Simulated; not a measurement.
# CH3Br (triplet): correlated methods under varied settings at distance Br1–H2 along a hydrogen transfer = 1.892 Å

What do other methods and options give for CH3Br (triplet) at this geometry, and how long do they take?

Computed with an electronic-structure code, Gaussian basis. Level: the settings change from run to run.

8 further runs of the same task are left out: 1 for a mislabelled method, 7 that didn't finish.

### 1 What is computed

The geometry derives from fragments relaxed apart (PBE0/def2-TZVP) and kept rigid, so it is no stationary point. A hydrogen atom is moved between rigid fragments. No spin-orbit coupling is included. The filled d shell of Br may be among the frozen orbitals whatever the setting's name suggests; the logs give the count.

5 atoms, charge 0, spin multiplicity 3.

Atoms are counted from 1 here; the program's logs count them from 0.

Bond lengths: H2–C3 1.278 Å, C3–H4 1.079 Å, C3–H5 1.079 Å. Angles: H2–C3–H4 112.6°, H2–C3–H5 112.6°, H4–C3–H5 134.8°.

### 2 MP2 on UHF/cc-pVDZ

Input file in.yaml:

```yaml
crystal:
  periodic: [false, false, false]
  atoms:
    - {symbol: Br, position_ang: [-0.497235, 0.000000, 0.000000]}
    - {symbol: H, position_ang: [1.394765, 0.000000, 0.000000]}
    - {symbol: C, position_ang: [2.672765, 0.000000, 0.000000]}
    - {symbol: H, position_ang: [3.087233, 0.000000, 0.996161]}
    - {symbol: H, position_ang: [3.087233, 0.000000, -0.996161]}
basis:
  gaussian: {orbitals: cc-pVDZ, point_charges: [{charge: -1.00, position_ang: [6.325, 0.194, 0.160]}]}
magnetization: {spin_polarized: true, initial_magnetization: 2}
correlation: {method: mp2, electrons: valence}
```

Started as:

```bash
> dft run in.yaml --threads 1 --pin off --events-out ev --progress --plain --max-ram 2393MiB
```

Log:

```text
Functional definition: HF
  name "HF"
  cite "Fock, Z. Phys. 61, 126 (1930) doi:10.1007/BF01340294"
  parent pbe
  exchange = exact_x
  correlation = 0
576 factors; integrals over basis functions are off by at most 1.8e-3 eV
mean field evaluation 1: about -71072.4370 eV, gradient 1.0e1 eV
mean field evaluation 2: about -71072.4545 eV, gradient 1.0e1 eV
mean field evaluation 4: about -71073.5974 eV, gradient 1.8e0 eV
mean field evaluation 8: about -71073.6790 eV, gradient 1.5e-1 eV
mean field evaluation 16: about -71073.6797 eV, gradient 2.5e-6 eV
mean field evaluation 32: about -71072.5425 eV, gradient 6.9e-1 eV
mean field -71073.67973896 eV, -2611.9095549364 hartree, gradient 2.5e-6 eV, S^2 2.054397; 8 other end points of the search recorded, 0 dependent functions left out
10 core orbitals not correlated: weight in the atoms' cores, before any rotation towards them, 1.000 or more for the frozen orbitals, at most 0.000 for the correlated occupied ones
reference -71073.67973896 eV, -2611.9095549364 hartree; 13, 11 occupied and 33, 35 virtual orbitals, 576 factors
second order -6.57192809 eV of doubles, -0.00000000 eV of singles
Total energy: -71080.25166705 eV, -2612.1510688389 hartree
```

It took 0.93 s on 1 thread of AMD EPYC 9R45, shared host.

From the report: ⟨S²⟩ of the determinant 2.054 (pure triplet: 2.00).

### 3 BCCD on ROHF/cc-pVDZ

Edit in.yaml of step 2 so:

```diff
@@ -9,4 +9,6 @@
 basis:
-  gaussian: {orbitals: cc-pVDZ, point_charges: [{charge: -1.00, position_ang: [6.325, 0.194, 0.160]}]}
-magnetization: {spin_polarized: true, initial_magnetization: 2}
-correlation: {method: mp2, electrons: valence}
+  gaussian: {orbitals: cc-pVDZ}
+magnetization: {spin_polarized: false, initial_magnetization: 2}
+correlation: {method: bccd, electrons: outside_noble_gas, diis_vectors: 12}
+scf: {omitted_lower_state_checks: [cluster_reference]}
+output: {forces: true}
```

Launched as before.

Log, cut to the lines that bear on the results:

```text
Functional definition: HF
  name "HF"
  cite "Fock, Z. Phys. 61, 126 (1930) doi:10.1007/BF01340294"
  parent pbe
[...]
577 factors; integrals over basis functions are off by at most 1.8e-3 eV
[...]
mean field -71073.02972238 eV, -2611.8856672677 hartree, gradient 8.3e-6 eV, S^2 2.000000; 12 other end points of the search recorded, 0 dependent functions left out
15 core orbitals not correlated: weight in the atoms' cores, before any rotation towards them, 1.000 or more for the frozen orbitals, at most 0.000 for the correlated occupied ones
reference -71073.02972238 eV, -2611.8856672677 hartree; 8, 6 occupied and 33, 35 virtual orbitals, 577 factors
second order -6.43028518 eV of doubles, -0.17071530 eV of singles
cycle   1  -7.36162607 eV  change   -7.6e-1 eV  update   5.8e-2
[...]
cycle  14  -7.57987089 eV  change    5.9e-8 eV  update   1.3e-7
[...]
Total energy: -71080.60959327 eV, -2612.1642223852 hartree
Atom 0 at    -0.497235     0.000000     0.000000 Å, force    -0.251334     0.000000     0.000000 eV/Å
Atom 1 at     1.394765     0.000000     0.000000 Å, force     2.774517    -0.000000    -0.000000 eV/Å
Atom 2 at     2.672765     0.000000     0.000000 Å, force    -3.785452     0.000000     0.000000 eV/Å
Atom 3 at     3.087233     0.000000     0.996161 Å, force     0.631134     0.000000     0.265804 eV/Å
Atom 4 at     3.087233     0.000000    -0.996161 Å, force     0.631134     0.000000    -0.265804 eV/Å
Dipole moment:     0.278169     0.000000     0.000000 e Å
Checks for a lower state left out: cluster_reference
```

It took 3.6 s on 1 thread of AMD EPYC 9R45, shared host.

From the report: correlation -7.5799 eV; largest double amplitude 0.06.

### 4 CCSD on UHF/6-31G*

Input file in.yaml:

```yaml
crystal:
  periodic: [false, false, false]
  atoms:
    - {symbol: Br, position_ang: [-0.497235, 0.000000, 0.000000]}
    - {symbol: H, position_ang: [1.394765, 0.000000, 0.000000]}
    - {symbol: C, position_ang: [2.672765, 0.000000, 0.000000]}
    - {symbol: H, position_ang: [3.087233, 0.000000, 0.996161]}
    - {symbol: H, position_ang: [3.087233, 0.000000, -0.996161]}
basis:
  gaussian: {orbitals: "6-31G*", point_charges: [{charge: -0.50, position_ang: [6.584, 0.758, -0.213]}]}
magnetization: {spin_polarized: true, initial_magnetization: 2}
correlation: {method: ccsd, electrons: outside_noble_gas}
output: {forces: true}
```

Launched as before.

Log, cut to the lines that bear on the results:

```text
Functional definition: HF
  name "HF"
  cite "Fock, Z. Phys. 61, 126 (1930) doi:10.1007/BF01340294"
  parent pbe
[...]
569 factors; integrals over basis functions are off by at most 1.1e-3 eV
[...]
mean field -71065.66625194 eV, -2611.6150647200 hartree, gradient 2.7e-6 eV, S^2 2.054616; 10 other end points of the search recorded, 0 dependent functions left out
determinant -71065.66625194 eV, -2611.6150647200 hartree, with singles and doubles -71072.34852649 eV, -2611.8606337805 hartree
determinant -71064.71731873 eV, -2611.5801920680 hartree, with singles and doubles -71071.38871391 eV, -2611.8253613186 hartree
determinant -71064.70976679 eV, -2611.5799145392 hartree, with singles and doubles -71071.38245143 eV, -2611.8251311769 hartree
15 core orbitals not correlated: weight in the atoms' cores, before any rotation towards them, 1.000 or more for the frozen orbitals, at most 0.000 for the correlated occupied ones
reference -71065.66625194 eV, -2611.6150647200 hartree; 8, 6 occupied and 33, 35 virtual orbitals, 569 factors
second order -5.72924382 eV of doubles, -0.00000000 eV of singles
cycle   1  -6.68241719 eV  change   -1.4e-4 eV  update   3.8e-4
[...]
cycle  11  -6.68258117 eV  change    2.7e-8 eV  update   5.3e-7
[...]
Total energy: -71072.34883311 eV, -2611.8606450485 hartree
Atom 0 at    -0.497235     0.000000     0.000000 Å, force    -0.329967    -0.001629     0.000648 eV/Å
Atom 1 at     1.394765     0.000000     0.000000 Å, force     2.737828     0.000255     0.002479 eV/Å
Atom 2 at     2.672765     0.000000     0.000000 Å, force    -3.302937    -0.026162    -0.004848 eV/Å
Atom 3 at     3.087233     0.000000     0.996161 Å, force     0.465397     0.019957    -0.129100 eV/Å
Atom 4 at     3.087233     0.000000    -0.996161 Å, force     0.476656     0.022410     0.129879 eV/Å
Dipole moment:     0.458165     0.005808    -0.003576 e Å
```

Run time: 3.7 s. Hardware: 1 thread of AMD EPYC 9R45, shared host.

From the report: ⟨S²⟩ of the determinant 2.055 (pure triplet: 2.00); correlation -6.6826 eV; T1 0.013; largest double amplitude 0.04.

### 5 The runs in one table

Where basis and cores are those of an earlier UCCSDT(Q)/cc-pVDZ run (-71080.7791 eV), and the state is the same kind, the miss against it is given.

```csv
level,correlated,functions,energy (eV),from UCCSDT(Q) (meV),time
MP2 on UHF/cc-pVDZ (beside a point charge),valence,56,-71080.2517,,0.93 s
BCCD on ROHF/cc-pVDZ,outside noble gas,56,-71080.6096,169.5,3.6 s
CCSD on UHF/6-31G* (beside a point charge),outside noble gas,56,-71072.3488,,3.7 s
```

### 6 Summary of results

| quantity | value |
| --- | --- |
| runs | 3 |
| quickest | MP2 on UHF/cc-pVDZ (beside a point charge), 0.93 s |
| slowest | CCSD on UHF/6-31G* (beside a point charge), 3.7 s |

Total energies in different bases, with other cores or another treatment of relativity can't be set against each other. CCSD on UHF/6-31G* (beside a point charge) took 4 times as long as MP2 on UHF/cc-pVDZ (beside a point charge); the jobs differ in more than the method.
